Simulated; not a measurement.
# TaTi3 and its elements: formation energy from the elements in Python

Is TaTi3 stable against its elements? Aim: a formation energy from the elements, for TaTi3 and its elements, run from a script.

Program: an electronic-structure code, driven from Python. Level of theory: DFT PBEsol, plane waves, PAW. These are calculated values, not measurements.

### Step 1. The structure

TaTi3 Pm-3m: Symmetry: Pm-3m, No. 221, cubic system. The conventional cell has a = 4.133 Å, b = 4.133 Å, c = 4.133 Å, α = 90.00°, β = 90.00°, γ = 90.00°. Ti (site symmetry 4/mmm) is surrounded by 8 Ti at 2.92 Å and 4 Ta at 2.92 Å. Around Ta (site symmetry m-3m) lie 12 Ti at 2.92 Å.

Ti P6_3/mmc: It takes space group P6_3/mmc (No. 194, hexagonal). The conventional cell has a = 2.950 Å, b = 2.950 Å, c = 4.680 Å, α = 90.00°, β = 90.00°, γ = 120.00°. Ti (site symmetry -6m2) has 12 Ti at 2.89 to 2.95 Å as nearest neighbours.

Ta Im-3m: It takes space group Im-3m (No. 229, cubic). Conventional cell: a = 3.303 Å, b = 3.303 Å, c = 3.303 Å, α = 90.00°, β = 90.00°, γ = 90.00°. Around Ta (site symmetry m-3m) lie 8 Ta at 2.86 Å.

The script holds or builds the structure itself.

### Step 2. Script

formation_tati3.py reads:

```python
from collections import Counter

import dft as az
import numpy as np

PHASES = {
    'TaTi3': (
        [(4.133054, 0.0, 0.0), (0.0, 4.133054, 0.0), (0.0, 0.0, 4.133054)],
        [
            ('Ti', (0.0, 0.5, 0.5)),
            ('Ti', (0.5, 0.0, 0.5)),
            ('Ti', (0.5, 0.5, 0.0)),
            ('Ta', (0.0, 0.0, 0.0)),
        ],
    ),
    'Ti': (
        [(2.95, 0.0, 0.0), (-1.475, 2.55477494, 0.0), (0.0, 0.0, 4.68)],
        [
            ('Ti', (1 / 3, 2 / 3, 0.25)),
            ('Ti', (2 / 3, 1 / 3, 0.75)),
        ],
    ),
    'Ta': (
        [(-1.65128, 1.65128, 1.65128), (1.65128, -1.65128, 1.65128), (1.65128, 1.65128, -1.65128)],
        [
            ('Ta', (0.0, 0.0, 0.0)),
        ],
    ),
}


def build(vectors, sites):
    crystal = az.Crystal(lattice=az.Lattice.of(vectors))
    for symbol, position in sites:
        crystal = crystal.atom(symbol, position)
    return crystal


def run_phase(name, crystal):
    calc = (
        crystal.calculation()
        .functional('pbesol')
        .basis(450)
        .kpoints(spacing=0.27)
        .occupations('gaussian', width=0.1)
        .stress()
    )
    calc = calc.relax(force_tolerance=0.03, max_steps=60, fix_cell=['shape'])
    return calc.run(threads=1, pin='off')


def counts(outcome):
    return Counter(site.symbol for site in outcome.lattice.sites)

def formation_energy(outcome, mu):
    n = counts(outcome)
    return (outcome.report['energy_sigma0_ev'] - sum(k * mu[element] for element, k in n.items())) / sum(n.values())


def volume_per_atom(outcome):
    return abs(np.linalg.det(outcome.lattice.cell_ang)) / len(outcome.lattice.sites)

phases = {name: build(*cell) for name, cell in PHASES.items()}

done = {name: run_phase(name, crystal) for name, crystal in phases.items()}

references = {'Ti': 'Ti', 'Ta': 'Ta'}
mu = {element: done[name].report['energy_sigma0_ev'] / len(done[name].lattice.sites) for element, name in references.items()}

target = done['TaTi3']
heat = formation_energy(target, mu)
n = counts(target)
print('cell content:', dict(n), ' volume', round(volume_per_atom(target), 3), 'A^3/atom')
print('formation energy', round(heat, 4), 'eV/atom,', round(heat * sum(n.values()), 4), 'eV per cell')
print('bound against the elements' if heat < 0 else 'unbound against the elements')
```

### Step 3. Launch

The run is started by

```console
python formation_tati3.py
```

Output:

```text
cell content: {<Element.TI: 'Ti'>: 3, <Element.TA: 'Ta'>: 1}  volume 16.93 A^3/atom
formation energy 0.091 eV/atom, 0.3642 eV per cell
unbound against the elements
```

Wall time 24 s (1 thread of Arm Neoverse V1, shared host); peak memory 0.43 GiB.

Lines on the test bed's own set-up are left out of the output.

### Step 4. What each run gave

From the records of these 3 runs:

```csv
run,system,space group at the end,energy (eV/atom),from the elements (meV/atom),final volume (Å³/atom),pressure (GPa),SCF cycles in all,CPU time (s)
1,TaTi3 (4 atoms),Pm-3m,-4306.9552,91.0,16.93,0.03,32,13
2,Ti (2 atoms),P6_3/mmc,-2473.8973,0.0,16.71,0.04,30,6.9
3,Ta (1 atom),Im-3m,-9806.4933,0.0,17.82,0.00,21,2.9
```

Energies are extrapolated to zero smearing width, as in the script. Totals carry meaning only in balanced differences at one level of theory.

### Step 5. The relaxation of run 1, step by step

Relaxation path:

| step | E - E(step 1) (eV/cell) | largest force component (eV/Å) | pressure (GPa) | volume (Å³) |
| --- | --- | --- | --- | --- |
| 1 | 0.0000 | 0.0000 | -5.32 | 70.60 |
| 2 | 0.1413 | 0.0000 | 12.63 | 62.59 |
| 3 | -0.0489 | 0.0000 | -0.57 | 68.02 |
| 4 | -0.0494 | 0.0000 | 0.03 | 67.72 |
| 5 | -0.0491 | 0.0000 | 0.03 | 67.72 |

Step 1 is the start. Step 5 repeats the geometry before it on a plane-wave basis chosen anew for that cell, so its energy need not be comparable with the rows above. Step 2 was tried and not accepted.

|  | before | after | change |
| --- | --- | --- | --- |
| a (Å) | 4.133 | 4.076 | -1.4 % |
| b (Å) | 4.133 | 4.076 | -1.4 % |
| c (Å) | 4.133 | 4.076 | -1.4 % |
| volume (Å³/atom) | 17.65 | 16.93 | -4.1 % |
| shortest distance (Å) | 2.923 | 2.882 | -1.4 % |
| space group (0.01 Å) | Pm-3m | Pm-3m | same |

The run keeps the 48 symmetry operations of the start, so it could not have lowered the symmetry.

### Step 6. Path of the relaxation of run 3

Relaxation path:

| step | E - E(step 1) (eV/cell) | largest force component (eV/Å) | pressure (GPa) | volume (Å³) |
| --- | --- | --- | --- | --- |
| 1 | 0.0000 | 0.0000 | -2.27 | 18.01 |
| 2 | 0.0127 | 0.0000 | 7.75 | 17.22 |
| 3 | -0.0014 | 0.0000 | -0.10 | 17.82 |
| 4 | -0.0014 | 0.0000 | 0.00 | 17.82 |
| 5 | -0.0014 | 0.0000 | 0.00 | 17.82 |

Step 1 is the start. Step 5 repeats the geometry before it on a plane-wave basis chosen anew for that cell, so its energy need not be comparable with the rows above. Step 2 was tried and not accepted.

Lengths and angles in the start's conventional setting:

|  | before | after | change |
| --- | --- | --- | --- |
| a (Å) | 3.303 | 3.291 | -0.4 % |
| b (Å) | 3.303 | 3.291 | -0.4 % |
| c (Å) | 3.303 | 3.291 | -0.4 % |
| volume (Å³/atom) | 18.01 | 17.82 | -1.1 % |
| shortest distance (Å) | 2.860 | 2.850 | -0.4 % |
| space group (0.01 Å) | Im-3m | Im-3m | same |

Forces and stress were held to the start's 48 operations: a distortion of lower symmetry was not tested.

### Step 7. Outcome

```
                                 quantity        value
                            runs compared            3
energy of TaTi3 (run 1) from the elements  91 meV/atom
```

In words: No cell tried lies below the elements: the best, TaTi3, is 91 meV/atom above them. Temperature and entropy of mixing are left out. In run 1, the volume shrank by 4.1 % over 2 moves, and the space group stayed Pm-3m. In run 3, the volume shrank by 1.1 % over 2 moves, and the space group stayed Im-3m. What to keep in mind:
- Atoms and volume are relaxed with the cell's shape held, which in cells of lower than cubic symmetry can hide stresses and shift volumes.
- Spin-orbit coupling, which matters for elements this heavy, is left out.
- The compound is the structure given, not necessarily its lowest; energies are at zero temperature, with no correction for gases. A semilocal functional's error on such energies is often 0.05 to 0.1 eV an atom, and 0.1 to 0.3 eV against gases such as O2 or F2. Whether this is the phase that is stable at ambient conditions was not tested.
